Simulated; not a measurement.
# N on a Al(110) slab cut from the Fm-3m phase: a line through an energy map, part 2 of 2

Aim: follow the energy of N on a Al(110) slab cut from the Fm-3m phase (4 atoms of substrate and one adsorbate in a 1 × 1 cell) along one coordinate, height of N5 above the plane of Al4, with the other held at position of N5 along the diagonal of the surface cell, from above Al4 = 2.47 Å.

DFT PBE, scalar-relativistic, plane waves, PAW. Earlier steps stand in the parts before.

**8. Grid point (2.47 Å, 2.07 Å)**

Input file input.yaml:

```yaml
crystal:
  lattice:
    - [2.8567582918, 0.0, 0.0]
    - [0.0, 4.0400663207, 0.0]
    - [0.0, 0.0, 21.2432786975]
  atoms:
    - { symbol: Al, position: [0.5, 0.5, 0.1882948511] }
    - { symbol: Al, position: [0.0, 0.0, 0.2555339608] }
    - { symbol: Al, position: [0.5, 0.5, 0.3248649542] }
    - { symbol: Al, position: [0.0, 0.0, 0.3880417338] }
    - { symbol: "N", position: [0.5, 0.5, 0.4854843193], spin: 3.0 }
basis:
  ecutwfc: 420
kpoints:
  mp_grid: { grid: [9, 7, 1] }
hamiltonian:
  xc: pbe
  pseudopotentials: { kind: paw, paw: { folder: soft_1 } }
scf:
  occupations: { method: gaussian, width: 0.1 }
output:
  forces: true
  eigenvalues: true
  populations: true
magnetization:
  spin_polarized: true
efield:
  axis: 3
  dipole_correction: true
  ramp_width: 0.04
```

Command:

```
dft run input.yaml --threads 1 --pin off --max-ram 3072MiB --backend cpu --events-out ev --progress --plain --runs-dir out
```

Output:

```text
[... 44 lines left out ...]
SCF 1 converged in 14 iterations: F = -2527.819781 eV  dr2 = 5.60e-9
SCF converged after 14 iterations
an eigenvalue changed by more than its tolerance at an iteration that met the thresholds in force, so the SCF went on 1 time: the last check found none over its tolerance
Magnetization: 2.5845 μB (9.7922 up, 7.2078 down)
Absolute magnetization: 2.7888 μB (∫|ρ↑−ρ↓|, with the PAW one-centre terms)
Spin contamination: 0.1833 ħ² per cell (⟨S²⟩ above its minimum at these occupations)
Per-site moments (μB) at R_I (Å): [(0.023351795200334365, 1.1784127953675), (0.019850917815353527, 1.161146064962427), (0.01777951890714797, 1.161023358603287), (-0.02171910073994165, 1.161023358603287), (2.3346620443608526, 1.1784127953675)]
Free energy (F): -2527.819781 eV
Harris-Foulkes:  -2527.819781 eV  (|F-HF|=2.22e-9)
Internal energy: -2527.812261 eV  (E = F + TS)
E sigma→0 (E₀):  -2527.816021 eV
Entropy (-TS):   -0.007521 eV (-1.504 meV/atom)
Fermi energy:    -1.250129 eV
Dipole field:    D = -0.092946 V/Å  (p = -0.125937 e·Å, saw-weighted, corrected)
Work function:   Φ+ = 6.1978 eV   Φ− = 4.2233 eV
Levels:          The Fermi level and band energies are counted from a zero that moves with the ramp; work functions are not
--- Per-component energies (eV) ---
  E_band       = -96.857527
  E_kinetic    = 199.706833
  E_local      = -3224.759931  (includes V_loc(G=0)·N_el)
  E_nonlocal   = 78.775287
  E_hartree    = 1531.771518
  E_xc         = -202.269865
  E_vxc        = -181.154189  (∫ρ·V_xc dr)
  E_paw        = -2004.449900  (= ΣΔE_a)
  E_vpaw       = -33.319198  (= ΣTr[D̂ρ^β])
  E_aug_tail   = 0.000720  (compensation charges beyond the density's cutoff)
  E_efield     = 0.005853  (sawtooth field / dipole correction)
  E_vefield    = 0.348365  (∫n·V_field dr)
  E_ewald      = 1093.407225
  E_smearing   = -0.007521  (= −TS)
  E_closure    = 0.000000  (closes the sum)
  Σ components = -2527.819781   (vs F -2527.819781, Δ=0.00e0)
--- Forces (eV/Å), atoms counted from 1 ---
  atom   1  Al     0.00000000     0.00000000     0.16435583
  atom   2  Al     0.00000000     0.00000000    -0.23615191
  atom   3  Al     0.00000000     0.00000000     0.01683071
  atom   4  Al     0.00000000     0.00000000     0.74560919
  atom   5  N      0.00000000     0.00000000    -0.69066530
  max |Σ_I F_I| component: 2.15e-5 eV/Å
--- Band table (eV; the first three rows and the last of 40) ---
  k-point 0 ↑: bands = ["-15.2176", "-11.3474", "-8.8927", "-5.6405", "-3.6500", "-3.5943", "-3.1319", "-2.0608", "-1.8457", "-1.3917", "-0.8403", "0.4258", "1.6444", "2.7323", "3.0165"]
  k-point 1 ↑: bands = ["-15.2033", "-11.1660", "-8.7244", "-5.5315", "-4.9341", "-3.7592", "-3.5648", "-2.2419", "-1.8420", "-1.6140", "0.2395", "1.1192", "1.6925", "2.7039", "3.2684"]
  k-point 2 ↑: bands = ["-15.1707", "-10.6233", "-8.2433", "-6.7883", "-5.3899", "-4.3950", "-3.8274", "-3.1225", "-1.8336", "-1.6306", "0.3483", "1.6433", "3.0898", "3.3382", "4.1213"]
  k-point 19 ↓: bands = ["-10.6253", "-6.2275", "-5.0503", "-4.3634", "-3.7403", "-3.1564", "-2.8628", "-1.7353", "-1.3645", "-0.8250", "-0.4881", "0.0047", "0.7458", "1.0405", "1.6958"]
--- Löwdin populations: 5 sites ---
  site symbol       q [e]    m [muB]
     0     Al      2.9263     0.0515
     1     Al      2.9768     0.0416
     2     Al      2.9529     0.0298
     3     Al      2.7960    -0.1177
     4      N      5.1487     2.5748
  spilling = 0.011722 (of n_electrons = 17.000000)
```

Run time: 19 s. Hardware: 1 thread of Arm Neoverse V2, shared host; peak memory 0.45 GiB.

This gives work function 6.20 eV (top face), 4.22 eV (bottom face); dipole along +c -0.126 e·Å per cell.

**9. Grid point (2.47 Å, 2.47 Å)**

input.yaml, as its differences from that of step 8:

```diff
@@ -10,3 +10,3 @@
     - { symbol: Al, position: [0.0, 0.0, 0.3880417338] }
-    - { symbol: "N", position: [0.5, 0.5, 0.4854843193], spin: 3.0 }
+    - { symbol: "N", position: [0.5, 0.5, 0.5043138044], spin: 3.0 }
 basis:
```

Command:

```
dft run input.yaml --threads 1 --pin off --max-ram 3072MiB --backend cpu --events-out ev --progress --plain --runs-dir out
```

Output:

```text
Warning: RAYON_NUM_THREADS=1 ignored (pool sized by the plan → 1); use --threads N
Engine: dft, aarch64-unknown-linux-gnu
[... 4 set-up lines as earlier in the session ...]
  parameter kappa = 0.804
  parameter beta = 0.06672455060314922
  exchange = pbe_x(kappa = kappa, mu = beta*pi^2/3)
  correlation = pbe_c(beta = beta)
Crystal: 5 atoms, lattice volume = 245.179 Å³
Basis set: ecut = 420 eV, 4811 PW (Γ), exchange–correlation on 40×60×288 points (8 copies of the dense FFT grid, shifted against one another)
Bands: 15, of which v1, the nominal top of the filled ones, is band 9 counted from 1 (8 counted from 0)
[... 1 set-up line as earlier in the session ...]
k-points: 20 of 63
Non-local potential: Al, projectors of the file, l = 0: 2, l = 1: 2, l = 2: 1
Non-local potential: N, projectors of the file, l = 0: 2, l = 1: 2, l = 2: 1
PAW form: soft (Blöchl's): semilocal exchange-correlation on the pseudo side does not see the compensation charge
PAW one-centre angular grid: Al, 110 points (default); XC on 64 Gauss nodes
PAW one-centre angular grid: N, 110 points (default); XC on 64 Gauss nodes
Starting moments: Σ|m| = 3 μB on 1 of 5 sites
Initial wavefunctions: pseudopotential atomic-orbital guess
Functional: x = pbe(κ = 0.804, μ = 0.2195149727645171), c = pbe(β = 0.06672455060314922)
SCF iter   1: F=—  HF=-2528.225367 eV  |F-HF|=—  |Δ(HF+E_count)|=         —  Δρ=8.98e-3 (↑8.68e-3 ↓8.98e-3)  dr2=3.53e0  dr2_m=1.54e-2  M=2.839 μB ∫|m|=2.902 μB  β_m=0.30  ethr=3.10e-3  p=-0.000 e·Å  D=-7.05e-7 V/Å  ΔV_dip=0.00 eV  dr2_dipole=1.19e-1  V_vac-E_F(+/−)=6.31/6.31 eV  ⟨swp⟩=9.1  Hψ=4714  notcnv=0
efield: sawtooth ramp at fractional position 0.8263 (placed from the atoms, in the widest stretch of the axis that holds none; the zero of the levels goes with the place), width 0.0400; the density the first Hamiltonian is built on has a dipole p = -0.000 e·Å; the dipole correction subtracts the counter field D = -7.05e-7 V/Å, which shifts the + side's vacuum level by +0.00 eV against the − side's; the planar-averaged density in the ramp window peaks in size at 1.1e-6 e/Å³
preconditioner: auto → LDOS  [metal: Δε(μ)=0.003 eV  Ē_g=6.571 eV  σ=0.100 eV  W_gap=0.02  n_scr=20 (ndim 8)  ℏωp=9.5 eV  f_vac=0.495  D(μ)=2.02/eV (n_scr^D=8)]
spin=Collinear: LDOS preconditioning applied to the charge; magnetization (m = ρ↑ − ρ↓) channel mixes plain (no charge-response kernel on spin).
SCF iter   2: F=—  HF=-2527.815293 eV  |F-HF|=—  |Δ(HF+E_count)|=   4.10e-1  Δρ=6.10e-3 (↑5.64e-3 ↓6.10e-3)  dr2=1.22e0  dr2_m=1.03e-2  M=2.863 μB ∫|m|=2.914 μB  β_m=0.30  ethr=3.10e-3  p=-0.041 e·Å  D=-3.00e-2 V/Å  ΔV_dip=0.64 eV  dr2_dipole=3.82e-2  V_vac-E_F(+/−)=6.03/5.39 eV  ⟨swp⟩=2.0  Hψ=1097  notcnv=0  defer=51  κ⁻¹=1.0e0(r=1)
SCF iter   3: F=—  HF=-2527.588705 eV  |F-HF|=—  |Δ(HF+E_count)|=   2.27e-1  Δρ=3.23e-3 (↑3.23e-3 ↓2.78e-3)  dr2=5.63e-2  dr2_m=1.01e-2  M=2.886 μB ∫|m|=2.933 μB  β_m=0.30  ethr=3.10e-3  p=-0.098 e·Å  D=-7.21e-2 V/Å  ΔV_dip=1.53 eV  dr2_dipole=6.08e-3  V_vac-E_F(+/−)=5.75/4.22 eV  ⟨swp⟩=2.7  Hψ=1030  notcnv=0  defer=52  κ⁻¹=4.2e-3(r=2)
SCF iter   4: F=—  HF=-2527.601918 eV  |F-HF|=—  |Δ(HF+E_count)|=   1.32e-2  Δρ=2.25e-3 (↑2.20e-3 ↓2.25e-3)  dr2=2.49e-2  dr2_m=6.15e-3  M=2.868 μB ∫|m|=2.924 μB  β_m=0.30  ethr=3.31e-4  p=-0.096 e·Å  D=-7.10e-2 V/Å  ΔV_dip=1.51 eV  dr2_dipole=3.72e-4  V_vac-E_F(+/−)=5.77/4.26 eV  ⟨swp⟩=1.3  Hψ=917  notcnv=0  defer=51  κ⁻¹=3.4e-3(r=3)
SCF iter   5: F=—  HF=-2527.612570 eV  |F-HF|=—  |Δ(HF+E_count)|=   1.07e-2  Δρ=1.68e-3 (↑9.57e-4 ↓1.68e-3)  dr2=1.07e-2  dr2_m=3.54e-3  M=2.850 μB ∫|m|=2.913 μB  β_m=0.30  ethr=1.46e-4  p=-0.096 e·Å  D=-7.11e-2 V/Å  ΔV_dip=1.51 eV  dr2_dipole=4.97e-3  V_vac-E_F(+/−)=5.80/4.29 eV  ⟨swp⟩=2.9  Hψ=991  notcnv=0  defer=51  κ⁻¹=3.2e-4(r=4)
SCF iter   6: F=—  HF=-2527.615673 eV  |F-HF|=—  |Δ(HF+E_count)|=   3.10e-3  Δρ=1.44e-3 (↑6.94e-4 ↓1.44e-3)  dr2=1.46e-2  dr2_m=2.28e-3  M=2.840 μB ∫|m|=2.909 μB  β_m=0.30  ethr=6.29e-5  p=-0.100 e·Å  D=-7.40e-2 V/Å  ΔV_dip=1.57 eV  dr2_dipole=5.50e-3  V_vac-E_F(+/−)=5.81/4.24 eV  ⟨swp⟩=1.1  Hψ=558  notcnv=0  defer=51  κ⁻¹=2.2e-4(r=5)
SCF iter   7: F=—  HF=-2527.618230 eV  |F-HF|=—  |Δ(HF+E_count)|=   2.56e-3  Δρ=1.50e-3 (↑4.81e-4 ↓1.50e-3)  dr2=3.16e-2  dr2_m=1.64e-3  M=2.822 μB ∫|m|=2.897 μB  β_m=0.30  ethr=6.29e-5  p=-0.100 e·Å  D=-7.38e-2 V/Å  ΔV_dip=1.57 eV  dr2_dipole=1.20e-2  V_vac-E_F(+/−)=5.82/4.25 eV  ⟨swp⟩=1.0  Hψ=542  notcnv=0  defer=51  κ⁻¹=2.6e-5(r=6)
SCF iter   8: F=—  HF=-2527.619657 eV  |F-HF|=—  |Δ(HF+E_count)|=   1.43e-3  Δρ=1.27e-3 (↑3.84e-4 ↓1.27e-3)  dr2=3.57e-2  dr2_m=8.48e-4  M=2.815 μB ∫|m|=2.894 μB  β_m=1.20  ethr=6.29e-5  p=-0.102 e·Å  D=-7.53e-2 V/Å  ΔV_dip=1.60 eV  dr2_dipole=1.41e-2  V_vac-E_F(+/−)=5.84/4.24 eV  ⟨swp⟩=1.0  Hψ=542  notcnv=0  defer=51
Mixer restart at iter 8: flushing history
spin-set hold released at iteration 8 (site moments contracting): the magnetisation degrees of freedom join the quasi-Newton model from the next iteration; the mixer history was flushed
SCF iter   9: F=—  HF=-2527.621048 eV  |F-HF|=—  |Δ(HF+E_count)|=   1.39e-3  Δρ=1.09e-3 (↑7.37e-4 ↓1.09e-3)  dr2=5.72e-2  dr2_m=9.66e-5  M=2.790 μB ∫|m|=2.884 μB  β_m=0.54  ethr=6.29e-5  p=-0.103 e·Å  D=-7.62e-2 V/Å  ΔV_dip=1.62 eV  dr2_dipole=2.30e-2  V_vac-E_F(+/−)=5.88/4.26 eV  ⟨swp⟩=1.0  Hψ=543  notcnv=0  defer=51
density mixer auto → msr1: a metal under ldos (density of states about μ 0.87 of a free-electron gas's, 20 screened modes)
SCF iter  10: F=—  HF=-2527.619148 eV  |F-HF|=—  |Δ(HF+E_count)|=   1.90e-3  Δρ=9.24e-4 (↑3.89e-4 ↓9.24e-4)  dr2=2.52e-2  dr2_m=2.79e-4  M=2.817 μB ∫|m|=2.900 μB  β_m=0.77  ethr=6.29e-5  p=-0.104 e·Å  D=-7.67e-2 V/Å  ΔV_dip=1.63 eV  dr2_dipole=1.01e-2  V_vac-E_F(+/−)=5.88/4.25 eV  ⟨swp⟩=1.0  Hψ=542  notcnv=0  defer=51
SCF iter  11: F=—  HF=-2527.618092 eV  |F-HF|=—  |Δ(HF+E_count)|=   1.06e-3  Δρ=1.78e-4 (↑1.48e-4 ↓1.78e-4)  dr2=6.62e-4  dr2_m=2.42e-5  M=2.852 μB ∫|m|=2.933 μB  β_m=0.89  ethr=6.29e-5  p=-0.108 e·Å  D=-7.95e-2 V/Å  ΔV_dip=1.69 eV  dr2_dipole=2.16e-4  V_vac-E_F(+/−)=5.92/4.23 eV  ⟨swp⟩=1.0  Hψ=542  notcnv=0  defer=51
SCF iter  12: F=—  HF=-2527.618374 eV  |F-HF|=—  |Δ(HF+E_count)|=   2.82e-4  Δρ=7.36e-5 (↑3.68e-5 ↓7.36e-5)  dr2=5.62e-5  dr2_m=5.19e-6  M=2.861 μB ∫|m|=2.945 μB  β_m=0.83  ethr=3.90e-6  p=-0.108 e·Å  D=-7.98e-2 V/Å  ΔV_dip=1.69 eV  dr2_dipole=1.55e-5  V_vac-E_F(+/−)=5.92/4.23 eV  ⟨swp⟩=2.1  Hψ=956  notcnv=0  defer=52
SCF iter  13: F=—  HF=-2527.618408 eV  |F-HF|=—  |Δ(HF+E_count)|=   3.37e-5  Δρ=4.00e-5 (↑1.84e-5 ↓4.00e-5)  dr2=2.21e-5  dr2_m=1.41e-6  M=2.861 μB ∫|m|=2.947 μB  β_m=0.92  ethr=3.31e-7  p=-0.108 e·Å  D=-7.96e-2 V/Å  ΔV_dip=1.69 eV  dr2_dipole=8.59e-6  V_vac-E_F(+/−)=5.92/4.23 eV  ⟨swp⟩=2.0  Hψ=824  notcnv=0  defer=58
SCF iter  14: F=—  HF=-2527.618412 eV  |F-HF|=—  |Δ(HF+E_count)|=   4.30e-6  Δρ=6.78e-6 (↑4.68e-6 ↓6.78e-6)  dr2=5.21e-7  dr2_m=4.82e-8  M=2.861 μB ∫|m|=2.947 μB  β_m=0.93  ethr=1.30e-7  p=-0.108 e·Å  D=-7.95e-2 V/Å  ΔV_dip=1.69 eV  dr2_dipole=1.96e-7  V_vac-E_F(+/−)=5.91/4.23 eV  ⟨swp⟩=2.3  Hψ=794  notcnv=0  defer=58
SCF iter  15: F=-2527.618412 eV  HF=-2527.618412 eV  |F-HF|=2.25e-8  |Δ(HF+E_count)|=   3.25e-7  Δρ=1.45e-6 (↑9.31e-7 ↓1.45e-6)  dr2=9.11e-9  dr2_m=1.78e-9  M=2.861 μB ∫|m|=2.948 μB  ethr=5.88e-10  p=-0.108 e·Å  D=-7.95e-2 V/Å  ΔV_dip=1.69 eV  dr2_dipole=1.19e-9  V_vac-E_F(+/−)=5.91/4.23 eV  ⟨swp⟩=12.8  Hψ=3953  notcnv=0
SCF 1 converged in 15 iterations: F = -2527.618412 eV  dr2 = 9.11e-9
SCF converged after 15 iterations
Magnetization: 2.8608 μB (9.9304 up, 7.0696 down)
Absolute magnetization: 2.9482 μB (∫|ρ↑−ρ↓|, with the PAW one-centre terms)
Spin contamination: 0.0771 ħ² per cell (⟨S²⟩ above its minimum at these occupations)
Per-site moments (μB) at R_I (Å): [(0.02462627762982743, 1.1784127953675), (0.02302742384714657, 1.161146064962427), (0.017412035416023947, 1.161023358603287), (-0.00010346579244885607, 1.161023358603287), (2.5145304346873654, 1.1784127953675)]
Free energy (F): -2527.618412 eV
Harris-Foulkes:  -2527.618412 eV  (|F-HF|=2.25e-8)
Internal energy: -2527.607810 eV  (E = F + TS)
E sigma→0 (E₀):  -2527.613111 eV
Entropy (-TS):   -0.010602 eV (-2.120 meV/atom)
Fermi energy:    -1.128246 eV
Dipole field:    D = -0.079411 V/Å  (p = -0.107598 e·Å, saw-weighted, corrected)
Work function:   Φ+ = 5.9135 eV   Φ− = 4.2265 eV
Levels:          The Fermi level and band energies are counted from a zero that moves with the ramp; work functions are not
--- Per-component energies (eV) ---
  E_band       = -96.196611
  E_kinetic    = 199.891491
  E_local      = -3009.341173  (includes V_loc(G=0)·N_el)
  E_nonlocal   = 79.144875
  E_hartree    = 1424.278953
  E_xc         = -202.208492
  E_vxc        = -181.034914  (∫ρ·V_xc dr)
  E_paw        = -2004.663746  (= ΣΔE_a)
  E_vpaw       = -33.601370  (= ΣTr[D̂ρ^β])
  E_aug_tail   = 0.000728  (compensation charges beyond the density's cutoff)
  E_efield     = 0.004272  (sawtooth field / dipole correction)
  E_vefield    = 0.185003  (∫n·V_field dr)
  E_ewald      = 985.285283
  E_smearing   = -0.010602  (= −TS)
  E_closure    = -0.000000  (closes the sum)
  Σ components = -2527.618412   (vs F -2527.618412, Δ=0.00e0)
--- Forces (eV/Å), atoms counted from 1 ---
  atom   1  Al     0.00000000     0.00000000     0.18075216
  atom   2  Al     0.00000000     0.00000000    -0.15814261
  atom   3  Al     0.00000000     0.00000000    -0.04922051
  atom   4  Al     0.00000000     0.00000000     0.36170056
  atom   5  N      0.00000000     0.00000000    -0.33509822
  max |Σ_I F_I| component: 8.62e-6 eV/Å
--- Band table (eV; the first three rows and the last of 40) ---
  k-point 0 ↑: bands = ["-15.3815", "-11.2532", "-8.8233", "-5.5804", "-3.8116", "-3.6422", "-3.0955", "-2.1141", "-2.0695", "-1.4624", "-0.7982", "0.4880", "1.6170", "2.7289", "3.0936"]
  k-point 1 ↑: bands = ["-15.3707", "-11.0706", "-8.6513", "-5.4564", "-4.8066", "-3.8116", "-3.7284", "-2.2725", "-2.1112", "-1.8034", "0.3308", "1.1163", "1.6114", "2.7675", "3.3196"]
  k-point 2 ↑: bands = ["-15.3464", "-10.5249", "-8.1577", "-6.6778", "-5.2499", "-4.2546", "-3.9144", "-3.4007", "-2.1048", "-1.8329", "0.2237", "1.5250", "3.1793", "3.3215", "4.1051"]
  k-point 19 ↓: bands = ["-10.4762", "-6.1126", "-4.9333", "-4.2411", "-3.6261", "-3.0368", "-2.7189", "-1.5635", "-1.0889", "-0.6430", "-0.3395", "0.1856", "0.7254", "0.9385", "1.6340"]
--- Löwdin populations: 5 sites ---
  site symbol       q [e]    m [muB]
     0     Al      2.9335     0.0596
     1     Al      2.9728     0.0435
     2     Al      2.9592     0.0280
     3     Al      2.8464    -0.0569
     4      N      5.0924     2.7808
  spilling = 0.011514 (of n_electrons = 17.000000)
```

Run time: 19 s. Hardware: 1 thread of Arm Neoverse V2, shared host; peak memory 0.45 GiB.

This gives work function 5.91 eV (top face), 4.23 eV (bottom face); dipole along +c -0.108 e·Å per cell.

**10. The run at (2.47 Å, 2.97 Å)**

input.yaml, as its differences from that of step 9:

```diff
@@ -10,3 +10,3 @@
     - { symbol: Al, position: [0.0, 0.0, 0.3880417338] }
-    - { symbol: "N", position: [0.5, 0.5, 0.5043138044], spin: 3.0 }
+    - { symbol: "N", position: [0.5, 0.5, 0.5278506608], spin: 3.0 }
 basis:
```

Command:

```
dft run input.yaml --threads 1 --pin off --max-ram 3072MiB --backend cpu --events-out ev --progress --plain --runs-dir out
```

Output, shortened:

```text
Warning: RAYON_NUM_THREADS=1 ignored (pool sized by the plan → 1); use --threads N
[...]
[... 4 set-up lines as earlier in the session ...]
[...]
Crystal: 5 atoms, lattice volume = 245.179 Å³
Basis set: ecut = 420 eV, 4811 PW (Γ), exchange–correlation on 40×60×288 points (8 copies of the dense FFT grid, shifted against one another)
Bands: 15, of which v1, the nominal top of the filled ones, is band 9 counted from 1 (8 counted from 0)
[... 1 set-up line as earlier in the session ...]
k-points: 20 of 63
[...]
Starting moments: Σ|m| = 3 μB on 1 of 5 sites
[...]
Work function:   Φ+ = 5.6744 eV   Φ− = 4.2130 eV
Levels:          The Fermi level and band energies are counted from a zero that moves with the ramp; work functions are not
[...]
--- Forces (eV/Å), atoms counted from 1 ---
  atom   1  Al     0.00000000     0.00000000     0.17052789
  atom   2  Al     0.00000000     0.00000000    -0.12273615
  atom   3  Al     0.00000000     0.00000000    -0.07554870
  atom   4  Al     0.00000000     0.00000000     0.18713810
  atom   5  N      0.00000000     0.00000000    -0.15933857
[...]
--- Band table (eV; the first three rows and the last of 40) ---
  k-point 0 ↑: bands = ["-15.4986", "-11.1701", "-8.7499", "-5.4735", "-3.9566", "-3.6880", "-3.0279", "-2.2831", "-2.1420", "-1.4538", "-0.7373", "0.5359", "1.5773", "2.7697", "3.1462"]
[...]
--- Löwdin populations: 5 sites ---
  site symbol       q [e]    m [muB]
     0     Al      2.9360     0.0407
     1     Al      2.9705     0.0236
     2     Al      2.9640     0.0128
     3     Al      2.8795    -0.0206
     4      N      5.0564     2.8900
  spilling = 0.011383 (of n_electrons = 17.000000)
```

Wall time 19 s (1 thread of Arm Neoverse V2, shared host); peak memory 0.44 GiB.

Read from this run: work function 5.67 eV (top face), 4.21 eV (bottom face); dipole along +c -0.093 e·Å per cell.

**11. Point (2.47 Å, 3.67 Å)**

input.yaml, as its differences from that of step 10:

```diff
@@ -10,3 +10,3 @@
     - { symbol: Al, position: [0.0, 0.0, 0.3880417338] }
-    - { symbol: "N", position: [0.5, 0.5, 0.5278506608], spin: 3.0 }
+    - { symbol: "N", position: [0.5, 0.5, 0.5608022597], spin: 3.0 }
 basis:
```

Command:

```
dft run input.yaml --threads 1 --pin off --max-ram 3072MiB --backend cpu --events-out ev --progress --plain --runs-dir out
```

Output, shortened:

```text
Warning: RAYON_NUM_THREADS=1 ignored (pool sized by the plan → 1); use --threads N
[...]
[... 4 set-up lines as earlier in the session ...]
[...]
Crystal: 5 atoms, lattice volume = 245.179 Å³
Basis set: ecut = 420 eV, 4811 PW (Γ), exchange–correlation on 40×60×288 points (8 copies of the dense FFT grid, shifted against one another)
Bands: 15, of which v1, the nominal top of the filled ones, is band 9 counted from 1 (8 counted from 0)
[... 1 set-up line as earlier in the session ...]
k-points: 20 of 63
[...]
Starting moments: Σ|m| = 3 μB on 1 of 5 sites
[...]
Work function:   Φ+ = 5.5455 eV   Φ− = 4.1854 eV
Levels:          The Fermi level and band energies are counted from a zero that moves with the ramp; work functions are not
[...]
--- Forces (eV/Å), atoms counted from 1 ---
  atom   1  Al     0.00000000     0.00000000     0.17392843
  atom   2  Al     0.00000000     0.00000000    -0.11783425
  atom   3  Al     0.00000000     0.00000000    -0.07750191
  atom   4  Al     0.00000000     0.00000000     0.08178707
  atom   5  N      0.00000000     0.00000000    -0.06030982
[...]
--- Band table (eV; the first three rows and the last of 40) ---
  k-point 0 ↑: bands = ["-15.5507", "-11.1165", "-8.7004", "-5.3900", "-4.0074", "-3.7136", "-2.9770", "-2.3527", "-2.2256", "-1.4277", "-0.6918", "0.5355", "1.5256", "2.8049", "3.1440"]
[...]
--- Löwdin populations: 5 sites ---
  site symbol       q [e]    m [muB]
     0     Al      2.9365     0.0137
     1     Al      2.9701     0.0070
     2     Al      2.9666     0.0031
     3     Al      2.8955    -0.0089
     4      N      5.0370     2.9438
  spilling = 0.011434 (of n_electrons = 17.000000)
```

Run time: 25 s. Hardware: 1 thread of Arm Neoverse V2, shared host; peak memory 0.45 GiB.

From the log: work function 5.55 eV (top face), 4.19 eV (bottom face); dipole along +c -0.087 e·Å per cell.

**12. The line in numbers**

The summary covers parts 1 to 2.

| height of N5 above the plane of Al4 (Å) | step | energy (eV) | slope (eV per Å) | magnetic moment (μB per cell) | work function of the top face (eV) | dipole moment (e·Å) |
| --- | --- | --- | --- | --- | --- | --- |
| 0.05 | 3 | 3.42 | −24.5 | 0.00 | 4.25 | −0.022 |
| 0.56 | 4 | 0.00 | 1.6 | 0.10 | 5.48 | −0.097 |
| 1.06 | 6 | 1.53 | 3.5 | 0.00 | 6.44 | −0.155 |
| 1.57 | 7 | 3.00 | 1.9 | 1.73 | 6.38 | −0.150 |
| 2.07 | 8 | 3.56 | 0.7 | 2.58 | 6.20 | −0.126 |
| 2.47 | 9 | 3.76 | 0.3 | 2.86 | 5.91 | −0.108 |
| 2.97 | 10 | 3.87 | 0.2 | 2.95 | 5.67 | −0.093 |
| 3.67 | 11 | 3.95 | 0.1 | 2.96 | 5.55 | −0.087 |

Energies count from the lowest point of the line. Slopes come from the forces (and the stress, where the cell changes), not from differences of energies.

```tsv
run	outcome
step 5, run with ecutwfc 550 eV, mp_grid.shift [0.5, 0.5, 0.0], preconditioner resta (against step 4)	+6.9 meV/atom; the absolute moment goes from 0.14 to 0.26 μB; the largest force goes from 1.63 to 1.66 eV/Å
```

The lowest point of the line is at 0.56 Å. The highest point computed, at 3.67 Å, lies 3.95 eV above the lowest. This is one cut through a surface in two coordinates; the map's lowest point lies off it. Between some neighbouring points the energy changes steeply, from close contacts of the rigid frames or a change of state; the map doesn't tell which. The host is rigid and the atom is kept to this plane, so wells and barriers of the map are not those of diffusion. Where forces pass 15 eV/Å atoms stand far too close, the PAW spheres overlap strongly and those numbers are rough.
